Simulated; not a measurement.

To be measured: the time of a molecular-dynamics run at LDA on Zr16Cu16, and how the time changes with the share of the machine.

Program: an electronic-structure code (molecular dynamics, LDA, plane waves PAW). Host: AMD EPYC 7R13 (Zen 3), 96 cores, 96 hardware threads, 1656 GiB, 8 × H100 80GB HBM3, 81559 MiB; it was booked for these runs alone, one at a time. Each run is timed once from launch to exit, start-up included.

## 1. What is computed

The cell holds 32 atoms in 555 Å³, 2×2×1 copies of a database cell.

## 2. The reference run

input.yaml reads:

```yaml
crystal:
  lattice:
    - [6.562752, -8.232388, 0.000000]
    - [6.562752, 8.232388, 0.000000]
    - [-1.171022, 0.000000, 5.137574]
  atoms:
    - { symbol: Zr, position: [0.454218, 0.454218, 0.010145] }
    - { symbol: Zr, position: [0.205308, 0.205308, 0.978154] }
    - { symbol: Zr, position: [0.133438, 0.411625, 0.590139] }
    - { symbol: Zr, position: [0.411625, 0.133438, 0.590139] }
    - { symbol: Cu, position: [0.358431, 0.358431, 0.452069] }
    - { symbol: Cu, position: [0.151020, 0.151020, 0.435199] }
    - { symbol: Cu, position: [0.473925, 0.223774, 0.149845] }
    - { symbol: Cu, position: [0.223774, 0.473925, 0.149845] }
    - { symbol: Zr, position: [0.454218, 0.954218, 0.010145] }
    - { symbol: Zr, position: [0.205308, 0.705308, 0.978154] }
    - { symbol: Zr, position: [0.133438, 0.911625, 0.590139] }
    - { symbol: Zr, position: [0.411625, 0.633438, 0.590139] }
    - { symbol: Cu, position: [0.358431, 0.858431, 0.452069] }
    - { symbol: Cu, position: [0.151020, 0.651019, 0.435199] }
    - { symbol: Cu, position: [0.473925, 0.723774, 0.149845] }
    - { symbol: Cu, position: [0.223774, 0.973925, 0.149845] }
    - { symbol: Zr, position: [0.954218, 0.454218, 0.010145] }
    - { symbol: Zr, position: [0.705308, 0.205308, 0.978154] }
    - { symbol: Zr, position: [0.633438, 0.411625, 0.590139] }
    - { symbol: Zr, position: [0.911625, 0.133438, 0.590139] }
    - { symbol: Cu, position: [0.858431, 0.358431, 0.452069] }
    - { symbol: Cu, position: [0.651019, 0.151020, 0.435199] }
    - { symbol: Cu, position: [0.973925, 0.223774, 0.149845] }
    - { symbol: Cu, position: [0.723774, 0.473925, 0.149845] }
    - { symbol: Zr, position: [0.954218, 0.954218, 0.010145] }
    - { symbol: Zr, position: [0.705308, 0.705308, 0.978154] }
    - { symbol: Zr, position: [0.633438, 0.911625, 0.590139] }
    - { symbol: Zr, position: [0.911625, 0.633438, 0.590139] }
    - { symbol: Cu, position: [0.858431, 0.858431, 0.452069] }
    - { symbol: Cu, position: [0.651019, 0.651019, 0.435199] }
    - { symbol: Cu, position: [0.973925, 0.723774, 0.149845] }
    - { symbol: Cu, position: [0.723774, 0.973925, 0.149845] }
kpoints:
  mp_grid: { grid: [4, 4, 7] }
hamiltonian:
  xc: lda
scf:
  occupations: { method: gaussian, width: 0.05 }
md: { ensemble: nvt_langevin, temperature: 800, timestep: 1.0, n_steps: 20, initial_velocities: maxwell_boltzmann, seed: 1 }
```

Started as:

```console
$ dft run input.yaml --backend cuda --devices 8 --events-out ev --progress --plain --runs-dir out
```

Standard output, cut to the lines that bear on the results:

```text
Warning: md: disabling space-group detection — thermal motion breaks the input geometry's symmetry, so no spatial operation reduces the k-mesh or symmetrises the density; time reversal is kept, so that k and −k are solv
GPUs: using 8 of 8 available (devices: 8).
k-points: dealt over 8 devices, a pool of host workers to each (8+8+8+8+8+8+8+8)
[...]
Pseudopotentials: kind: paw
Pseudopotential: Zr, paw, valence charge 12, recommended cutoff 420 eV (normal), Zr.paw
Pseudopotential: Cu, paw, valence charge 19, recommended cutoff 420 eV (normal), Cu.paw
Functional definition: SPW92
[...]
concurrent solve slots: 32 of 48 are kept, ahead of what memory takes: no pass of the eigensolver takes more rounds on 32
device memory: the entry about to start is reckoned to put 6.71 GiB on the device at index 0 of the run's devices, which reports 78.56 GiB free (of the 8 devices that it runs on, the one named has the least room for its share)
GPU FFT provider: cuFFT
GPU libraries: cuBLAS 13.8.2, cuFFT 12.4.0, cuSOLVER 12.3.4
Crystal: 32 atoms, lattice volume = 555.137 Å³
Basis set: ecut = 420 eV, 10859 PW (Γ)
Bands: 298, of which v1, the nominal top of the filled ones, is band 248 counted from 1 (247 counted from 0)
Symmetry: 1 space group operations
k-points: 58 of 112 (time reversal used)
[...]
GPU buffer pool allocated for 186624 grid points (all kernels)
GPU transforms: local potential and band sums: pruned to the plane-wave sphere, on 72×72×36
[...]
  node_pools     8 (8+8+8+8+8+8+8+8; device cut)
  max ram        1457.28 GiB (hard-limit-fraction, f = 0.88, none typed); plans are refused past 1324.80 GiB, but for most of what stands behind finished work (quickstart, "Runs that do not fit in memory")
  max vram       79.18 GiB (total)
  phases
    scf            device
    dense_eigh     device
    forces_stress  device
  fallbacks
    force_stress_xc_reevaluation host — converged-state XC pass not device-resident
    other_force_stress_terms     host — no device kernel
  kind                      count      payload host-blocked
  setup_upload                 43    155.8 MiB       0.015s
  buffer_upload            239329    39.14 GiB      21.647s
  buffer_download           45604    26.16 GiB      26.120s
  v_eff_upload               4592     6.38 GiB       2.192s
  xc_evaluation               648    209.3 MiB       0.043s
  one_centre_xc               612    336.8 MiB       0.081s
  density_spectrum_g0         146      2.3 KiB       0.021s
  norm_readback             71991    336.9 MiB      45.540s
  ritz_readback              9954     79.2 MiB      26.775s
  host_view                 16846     4.85 GiB       6.395s
  aug_readback                363     18.0 MiB       0.099s
  total                    390128    77.65 GiB     128.927s
Peak device memory allocated by the engine, per device (the device's total in use is higher: libraries, any emulation workspace, the driver and other processes add to it):
  device         0  6.51 GiB
  device         1  6.40 GiB
  device         2  6.10 GiB
  device         3  6.41 GiB
  device         4  6.10 GiB
  device         5  6.10 GiB
  device         6  6.42 GiB
  device         7  6.60 GiB
```

Wall time 27 s, CPU time 5.7 min, peak memory 5.8 GiB, 8.3 GiB on the fullest card, 132 SCF iterations in all (8 GPUs, 48 threads).

Size of the job: 58 k-points, 10859 plane waves, 298 bands, 496 valence electrons, 1 symmetry operation.

Where the time went (the program's own counters):

| phase | seconds | share of the wall time |
| --- | --- | --- |
| diag | 8.4 | 31 % |
| density | 2.1 | 8 % |
| forces | 0.96 | 4 % |
| complement_search | 0.86 | 3 % |
| mixing | 0.73 | 3 % |

## 3. On 1 GPU, 48 threads

input.yaml is that of step 2.

Started as:

```console
$ dft run input.yaml --backend cuda --devices 1 --events-out ev --progress --plain --runs-dir out
```

Standard output, cut to the lines that bear on the results:

```text
Warning: md: disabling space-group detection — thermal motion breaks the input geometry's symmetry, so no spatial operation reduces the k-mesh or symmetrises the density; time reversal is kept, so that k and −k are solv
GPUs: using 1 of 8 available (devices: 1); idle: GPUs 1, 2, 3, 4, 5, 6, 7 (numbered from 0).
[...]
[... 4 set-up lines as earlier in the session ...]
[...]
concurrent solve slots: 29 of 48 are kept, ahead of what memory takes: no pass of the eigensolver takes more rounds on 29
device memory: the entry about to start is reckoned to put 41.5 GiB on a device that reports 78.6 GiB free
GPU FFT provider: cuFFT
GPU libraries: cuBLAS 13.8.2, cuFFT 12.4.0, cuSOLVER 12.3.4
Crystal: 32 atoms, lattice volume = 555.137 Å³
Basis set: ecut = 420 eV, 10859 PW (Γ)
[...]
GPU transforms: local potential and band sums: pruned to the plane-wave sphere, on 72×72×36
[...]
SCF iter   1: F=—  HF=-170135.307163 eV  |F-HF|=—  |Δ(HF+E_count)|=         —  Δρ=1.33e-2  dr2=4.73e-1  ethr=1.77e-3  ⟨swp⟩=5.4  Hψ=52854  notcnv=0  defer=587
[...]
md step     0: t =     0.00 fs  T =   775.0 K  F+E_penalty+E_count = -170135.20673025 eV  E_kin = 3.205648 eV  (9 SCF iters)
[...]
md step     1: t =     1.00 fs  T =   758.1 K  F+E_penalty+E_count = -170135.20640424 eV  E_kin = 3.135740 eV  (7 SCF iters)
[... 812 lines ...]
  atom  21  Cu     0.25745664    -0.13353108     0.32049413
  atom  22  Cu    -0.17443720    -0.50064644    -0.07015694
  atom  23  Cu     0.03688524     0.00376424     0.09067267
  atom  24  Cu     0.53367030    -0.05967419    -0.31383477
  atom  25  Zr     0.47290406    -0.20985508    -0.36101195
  atom  26  Zr    -0.17845983    -0.64380477    -0.32377984
  atom  27  Zr    -0.25659176     0.04632408     0.23942581
  atom  28  Zr     0.37323101    -0.36128412    -0.31868629
[...]
--- MD trajectory: 20 steps, t = 0.0 → 20.0 fs ---
  final state: T = 598.5 K   F+E_penalty+E_count = -170134.50954811 eV   E_kin = 2.475396 eV
```

Wall time 76 s, CPU time 18 min, peak memory 6.3 GiB, 40 GiB on the fullest card, 132 SCF iterations in all (1 GPU, 48 threads).

## 4. Scaling over GPUs

| GPUs | wall time | speed-up | efficiency | CPU time |
| --- | --- | --- | --- | --- |
| 1 | 76 s | 1 | 100 % | 18 min |
| 8 | 27 s | 2.8 | 35 % | 5.7 min |

## 5. What came out

| quantity | value |
| --- | --- |
| reference | 27 s on 8 GPUs, 48 threads |
| fastest over GPUs | 27 s on 8 |
| speed-up from 1 to 8 GPUs | 2.8 (35 % efficient) |

Going from 1 to 8 GPUs cuts the time by a factor of 2.8, 35 % of the ideal. The figures hold for this build, input and host.
